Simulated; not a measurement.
**C₃H₁₁GeN: one molecule under many settings**

Aim: run C₃H₁₁GeN under a spread of inputs, and see what each costs and gives.

Computed with an electronic-structure code, Gaussian basis. Level: the settings change from run to run.

### Step 1. The relaxed structure

The structure was relaxed beforehand with PBE0-D4 in a triple-zeta def2 set.

SMILES `CC(C)[NH][GeH3]`, 16 atoms, charge 0, spin multiplicity 1.

Atoms are counted from 1 here; the program's logs count them from 0.

Bond lengths: C1–C2 1.518 Å, C1–H6 1.094 Å, C1–H7 1.093 Å, C1–H8 1.092 Å, C2–C3 1.518 Å, C2–N4 1.458 Å, C2–H9 1.104 Å, C3–H10 1.093 Å, C3–H11 1.093 Å, C3–H12 1.094 Å, N4–Ge5 1.843 Å, N4–H13 1.011 Å, Ge5–H14 1.537 Å, Ge5–H15 1.537 Å, Ge5–H16 1.548 Å. Angles: C2–C1–H6 111.8°, C2–C1–H7 110.2°, C2–C1–H8 110.6°, H6–C1–H7 108.0°, H6–C1–H8 107.3°, H7–C1–H8 108.8°, C1–C2–C3 111.0°, C1–C2–N4 110.0°, C1–C2–H9 107.6°, C3–C2–N4 109.1°, C3–C2–H9 107.8°, N4–C2–H9 111.4°, C2–C3–H10 110.2°, C2–C3–H11 110.9°, C2–C3–H12 111.1°, H10–C3–H11 108.7°, H10–C3–H12 108.1°, H11–C3–H12 107.7° and more.

Coordinates:

| atom | x (Å) | y (Å) | z (Å) |
| --- | --- | --- | --- |
| C1 | 0.1551 | -0.2005 | -1.4757 |
| C2 | 0.4078 | -0.4912 | -0.0072 |
| C3 | 1.8964 | -0.5690 | 0.2827 |
| N4 | -0.1855 | 0.5549 | 0.8174 |
| Ge5 | -1.9974 | 0.8797 | 0.7373 |
| H6 | -0.9131 | -0.1901 | -1.7104 |
| H7 | 0.5694 | 0.7750 | -1.7436 |
| H8 | 0.6189 | -0.9644 | -2.1033 |
| H9 | -0.0315 | -1.4793 | 0.2174 |
| H10 | 2.3770 | 0.3834 | 0.0447 |
| H11 | 2.3687 | -1.3571 | -0.3085 |
| H12 | 2.0803 | -0.7886 | 1.3384 |
| H13 | 0.1257 | 0.4739 | 1.7764 |
| H14 | -2.3199 | 1.7463 | -0.4905 |
| H15 | -2.3544 | 1.6329 | 2.0283 |
| H16 | -2.8204 | -0.4283 | 0.6409 |

### Step 2. wB97M-V/def2-TZVPP

Options: charge +1, multiplicity 2.

Input file in.yaml:

```yaml
crystal:
  periodic: [false, false, false]
  atoms:
    - {symbol: C, position_ang: [0.155098, -0.200451, -1.475679]}
    - {symbol: C, position_ang: [0.407849, -0.491230, -0.007168]}
    - {symbol: C, position_ang: [1.896379, -0.569043, 0.282706]}
    - {symbol: N, position_ang: [-0.185459, 0.554858, 0.817435]}
    - {symbol: Ge, position_ang: [-1.997407, 0.879653, 0.737279]}
    - {symbol: H, position_ang: [-0.913134, -0.190149, -1.710442]}
    - {symbol: H, position_ang: [0.569376, 0.774969, -1.743646]}
    - {symbol: H, position_ang: [0.618893, -0.964427, -2.103254]}
    - {symbol: H, position_ang: [-0.031491, -1.479316, 0.217426]}
    - {symbol: H, position_ang: [2.377000, 0.383396, 0.044694]}
    - {symbol: H, position_ang: [2.368728, -1.357107, -0.308518]}
    - {symbol: H, position_ang: [2.080328, -0.788595, 1.338413]}
    - {symbol: H, position_ang: [0.125661, 0.473876, 1.776428]}
    - {symbol: H, position_ang: [-2.319923, 1.746331, -0.490536]}
    - {symbol: H, position_ang: [-2.354394, 1.632934, 2.028284]}
    - {symbol: H, position_ang: [-2.820403, -0.428297, 0.640879]}
basis:
  gaussian: {orbitals: def2-TZVPP}
total_charge: 1
magnetization: {spin_polarized: true, initial_magnetization: 1}
hamiltonian: {xc: {name: wB97M-V}}
```

On the command line:

```
$ dft run in.yaml --threads 4 --pin off --events-out ev --progress --plain --max-ram 11315MiB
```

What it wrote (excerpt; [...] marks lines left out):

```text
Functional definition: wB97M-V
  name "wB97M-V"
  cite "Mardirossian & Head-Gordon, J. Chem. Phys. 144, 214110 (2016) doi:10.1063/1.4952647"
  cite "Becke, J. Chem. Phys. 107, 8554 (1997) doi:10.1063/1.475007"
  cite "Vydrov & Van Voorhis, J. Chem. Phys. 133, 244103 (2010) doi:10.1063/1.3521275"
  # Of w^i u^j: cxij and so on, Table III.
[...]
  gx(w, u) = 1 - cx + cx01*u + cx10*w
  gss(w, u) = css00 + css04*u^4 + css10*w + css20*w^2 + css43*w^4*u^3
  gos(w, u) = cos00 + cos10*w + (cos20 + cos21*u)*w^2 + (cos60 + cos61*u)*w^6
[...]
      + integral(e_c_pw_mod_opposite_spin*gos(b97_w_opposite, b97_u_opposite)) + vv10(b, c)
1730 factors; their error is unknown
438 factors; integrals over basis functions are off by at most 7.7e-6 eV
[...]
mean field -61285.95422815 eV, -2252.2172767726 hartree, gradient 2.6e-5 eV, S^2 0.755203; 0 other end points of the search recorded, 0 dependent functions left out
reference -61285.95428358 eV, -2252.2172788099 hartree; 34, 33 occupied and 292, 293 virtual orbitals, 1730 factors
Total energy: -61285.95428358 eV, -2252.2172788099 hartree
```

Run time: 12 s. Hardware: 4 threads of AMD EPYC 9R45, shared host; peak memory 2.1 GiB.

⟨S²⟩ 0.755.

### Step 3. SPW92/6-31G

Set apart from the defaults: coordinates scaled by 0.96.

Input file in.yaml:

```yaml
crystal:
  periodic: [false, false, false]
  atoms:
    - {symbol: C, position_ang: [0.148894, -0.192433, -1.416652]}
    - {symbol: C, position_ang: [0.391535, -0.471580, -0.006882]}
    - {symbol: C, position_ang: [1.820524, -0.546282, 0.271398]}
    - {symbol: N, position_ang: [-0.178041, 0.532664, 0.784738]}
    - {symbol: Ge, position_ang: [-1.917511, 0.844467, 0.707788]}
    - {symbol: H, position_ang: [-0.876609, -0.182543, -1.642024]}
    - {symbol: H, position_ang: [0.546601, 0.743970, -1.673901]}
    - {symbol: H, position_ang: [0.594137, -0.925850, -2.019124]}
    - {symbol: H, position_ang: [-0.030231, -1.420143, 0.208729]}
    - {symbol: H, position_ang: [2.281920, 0.368060, 0.042906]}
    - {symbol: H, position_ang: [2.273979, -1.302823, -0.296177]}
    - {symbol: H, position_ang: [1.997115, -0.757051, 1.284877]}
    - {symbol: H, position_ang: [0.120634, 0.454921, 1.705371]}
    - {symbol: H, position_ang: [-2.227126, 1.676478, -0.470915]}
    - {symbol: H, position_ang: [-2.260218, 1.567616, 1.947153]}
    - {symbol: H, position_ang: [-2.707587, -0.411165, 0.615244]}
basis:
  gaussian: {orbitals: 6-31G}
hamiltonian: {xc: {name: SPW92}}
output: {forces: true}
```

Same command.

What it wrote (excerpt; [...] marks lines left out):

```text
Functional definition: SPW92
  name "SPW92"
  cite "Dirac, Proc. Camb. Phil. Soc. 26, 376 (1930) doi:10.1017/S0305004100016108"
  cite "Slater, Phys. Rev. 81, 385 (1951) doi:10.1103/PhysRev.81.385"
  cite "Perdew & Wang, Phys. Rev. B 45, 13244 (1992) doi:10.1103/PhysRevB.45.13244"
[...]
1118 factors; integrals over basis functions are off by at most 4.8e-4 eV
[...]
mean field -61156.70131588 eV, -2247.4673198574 hartree, gradient 2.3e-5 eV, S^2 0.000000; 0 other end points of the search recorded, 0 dependent functions left out
[...]
reference -61156.70135211 eV, -2247.4673211891 hartree; 34, 34 occupied and 53, 53 virtual orbitals, 1118 factors
Total energy: -61156.70135211 eV, -2247.4673211891 hartree
Atom 0 at     0.148894    -0.192433    -1.416652 Å, force    -0.004010    -0.210287     0.070610 eV/Å
[...]
Atom 6 at     0.546601     0.743970    -1.673901 Å, force     0.831941     1.947777    -0.502336 eV/Å
Atom 7 at     0.594137    -0.925850    -2.019124 Å, force     0.907245    -1.502244    -1.312424 eV/Å
Atom 8 at    -0.030231    -1.420143     0.208729 Å, force    -0.918151    -2.039449     0.431510 eV/Å
Atom 9 at     2.281920     0.368060     0.042906 Å, force     0.937672     1.905402    -0.475709 eV/Å
Atom 10 at     2.273979    -1.302823    -0.296177 Å, force     0.983430    -1.552335    -1.145500 eV/Å
Atom 11 at     1.997115    -0.757051     1.284877 Å, force     0.433436    -0.434513     2.108503 eV/Å
Atom 12 at     0.120634     0.454921     1.705371 Å, force     1.119032     0.207400     2.728169 eV/Å
Atom 13 at    -2.227126     1.676478    -0.470915 Å, force    -0.350642     0.674716    -0.962701 eV/Å
Atom 14 at    -2.260218     1.567616     1.947153 Å, force    -0.277305     0.588577     1.029469 eV/Å
Atom 15 at    -2.707587    -0.411165     0.615244 Å, force    -0.696795    -1.083951    -0.077209 eV/Å
Dipole moment:     0.059100    -0.195649     0.106631 e Å
```

Run time: 0.7 s. Hardware: 4 threads of AMD EPYC 9R45, shared host.

Largest force 2.956 eV/Å, dipole 1.11 D.

### Step 4. SPW92/def2-TZVPD

Set apart from the defaults: unrestricted orbitals, density fitting with def2-universal-jkfit.

Input file in.yaml:

```yaml
crystal:
  periodic: [false, false, false]
  atoms:
    - {symbol: C, position_ang: [0.155098, -0.200451, -1.475679]}
    - {symbol: C, position_ang: [0.407849, -0.491230, -0.007168]}
    - {symbol: C, position_ang: [1.896379, -0.569043, 0.282706]}
    - {symbol: N, position_ang: [-0.185459, 0.554858, 0.817435]}
    - {symbol: Ge, position_ang: [-1.997407, 0.879653, 0.737279]}
    - {symbol: H, position_ang: [-0.913134, -0.190149, -1.710442]}
    - {symbol: H, position_ang: [0.569376, 0.774969, -1.743646]}
    - {symbol: H, position_ang: [0.618893, -0.964427, -2.103254]}
    - {symbol: H, position_ang: [-0.031491, -1.479316, 0.217426]}
    - {symbol: H, position_ang: [2.377000, 0.383396, 0.044694]}
    - {symbol: H, position_ang: [2.368728, -1.357107, -0.308518]}
    - {symbol: H, position_ang: [2.080328, -0.788595, 1.338413]}
    - {symbol: H, position_ang: [0.125661, 0.473876, 1.776428]}
    - {symbol: H, position_ang: [-2.319923, 1.746331, -0.490536]}
    - {symbol: H, position_ang: [-2.354394, 1.632934, 2.028284]}
    - {symbol: H, position_ang: [-2.820403, -0.428297, 0.640879]}
basis:
  gaussian: {orbitals: def2-TZVPD, fitting: {mean_field: def2-universal-jkfit}}
magnetization: {spin_polarized: true, initial_magnetization: 0}
hamiltonian: {xc: {name: SPW92}}
output: {forces: true}
```

The command is unchanged.

What it wrote (excerpt; [...] marks lines left out):

```text
Functional definition: SPW92
  name "SPW92"
  cite "Dirac, Proc. Camb. Phil. Soc. 26, 376 (1930) doi:10.1017/S0305004100016108"
  cite "Slater, Phys. Rev. 81, 385 (1951) doi:10.1103/PhysRev.81.385"
  cite "Perdew & Wang, Phys. Rev. B 45, 13244 (1992) doi:10.1103/PhysRevB.45.13244"
[...]
766 factors; integrals over basis functions are off by at most 6.1e-1 eV
[...]
mean field -61170.79150805 eV, -2247.9851248691 hartree, gradient 3.5e-5 eV, S^2 0.000000; 0 other end points of the search recorded, 0 dependent functions left out
[...]
reference -61170.79156069 eV, -2247.9851268037 hartree; 34, 34 occupied and 267, 267 virtual orbitals, 766 factors
Total energy: -61170.79156069 eV, -2247.9851268037 hartree
Atom 0 at     0.155098    -0.200451    -1.475679 Å, force     0.090276    -0.116855     0.578795 eV/Å
[...]
Atom 6 at     0.569376     0.774969    -1.743646 Å, force     0.138689     0.303083    -0.044560 eV/Å
Atom 7 at     0.618893    -0.964427    -2.103254 Å, force     0.140816    -0.225141    -0.166948 eV/Å
Atom 8 at    -0.031491    -1.479316     0.217426 Å, force    -0.148190    -0.297153     0.067721 eV/Å
Atom 9 at     2.377000     0.383396     0.044694 Å, force     0.110831     0.299476    -0.084226 eV/Å
Atom 10 at     2.368728    -1.357107    -0.308518 Å, force     0.113216    -0.225246    -0.175358 eV/Å
Atom 11 at     2.080328    -0.788595     1.338413 Å, force     0.041175    -0.056918     0.304981 eV/Å
Atom 12 at     0.125661     0.473876     1.776428 Å, force     0.168906    -0.006366     0.497135 eV/Å
Atom 13 at    -2.319923     1.746331    -0.490536 Å, force     0.013398     0.020489    -0.049536 eV/Å
Atom 14 at    -2.354394     1.632934     2.028284 Å, force     0.018235     0.016135     0.027231 eV/Å
Atom 15 at    -2.820403    -0.428297     0.640879 Å, force    -0.016987    -0.069266    -0.008615 eV/Å
Dipole moment:     0.068519    -0.158238     0.063817 e Å
```

It took 1.6 s on 4 threads of AMD EPYC 9R45, shared host; peak memory 0.63 GiB.

Largest force 0.639 eV/Å, dipole 0.88 D, ⟨S²⟩ 0.000.

### Step 5. wB97X-V/def2-SVP

Options: density fitting with def2-universal-jkfit.

in.yaml, as its differences from that of step 4:

```diff
@@ -20,5 +20,4 @@
 basis:
-  gaussian: {orbitals: def2-TZVPD, fitting: {mean_field: def2-universal-jkfit}}
-magnetization: {spin_polarized: true, initial_magnetization: 0}
-hamiltonian: {xc: {name: SPW92}}
+  gaussian: {orbitals: def2-SVP, fitting: {mean_field: def2-universal-jkfit}}
+hamiltonian: {xc: {name: wB97X-V}}
 output: {forces: true}
```

Same command.

What it wrote (excerpt; [...] marks lines left out):

```text
Functional definition: wB97X-V
  name "wB97X-V"
  cite "Mardirossian & Head-Gordon, Phys. Chem. Chem. Phys. 16, 9904 (2014) doi:10.1039/C3CP54374A"
  cite "Becke, J. Chem. Phys. 107, 8554 (1997) doi:10.1063/1.475007"
  cite "Vydrov & Van Voorhis, J. Chem. Phys. 133, 244103 (2010) doi:10.1063/1.3521275"
[...]
      + integral(e_c_pw_opposite_spin*poly(b97_u_opposite, cos0, cos1)) + vv10(b, c)
766 factors; integrals over basis functions are off by at most 3.5e-1 eV
766 factors; integrals over basis functions are off by at most 3.3e-7 eV
[...]
mean field -61281.78709083 eV, -2252.0641373008 hartree, gradient 3.5e-5 eV, S^2 0.000000; 0 other end points of the search recorded, 0 dependent functions left out
[...]
reference -61281.78708879 eV, -2252.0641372260 hartree; 34, 34 occupied and 109, 109 virtual orbitals, 766 factors
Total energy: -61281.78708879 eV, -2252.0641372260 hartree
[...]
Atom 6 at     0.569376     0.774969    -1.743646 Å, force     0.130156     0.314078    -0.080770 eV/Å
Atom 7 at     0.618893    -0.964427    -2.103254 Å, force     0.141233    -0.241363    -0.224141 eV/Å
Atom 8 at    -0.031491    -1.479316     0.217426 Å, force    -0.124089    -0.292511     0.065237 eV/Å
Atom 9 at     2.377000     0.383396     0.044694 Å, force     0.147599     0.304365    -0.068780 eV/Å
Atom 10 at     2.368728    -1.357107    -0.308518 Å, force     0.167823    -0.250216    -0.179817 eV/Å
Atom 11 at     2.080328    -0.788595     1.338413 Å, force     0.062503    -0.069118     0.332653 eV/Å
Atom 12 at     0.125661     0.473876     1.776428 Å, force     0.122213     0.013797     0.313732 eV/Å
Atom 13 at    -2.319923     1.746331    -0.490536 Å, force    -0.017171     0.003499     0.017180 eV/Å
Atom 14 at    -2.354394     1.632934     2.028284 Å, force    -0.005596    -0.001767     0.000062 eV/Å
Atom 15 at    -2.820403    -0.428297     0.640879 Å, force     0.013588     0.006584     0.011619 eV/Å
Dipole moment:     0.066275    -0.157570     0.080515 e Å
```

It took 2.5 s on 4 threads of AMD EPYC 9R45, shared host.

Largest force 0.358 eV/Å, dipole 0.91 D.

(Part 1 of 2 ends here.)
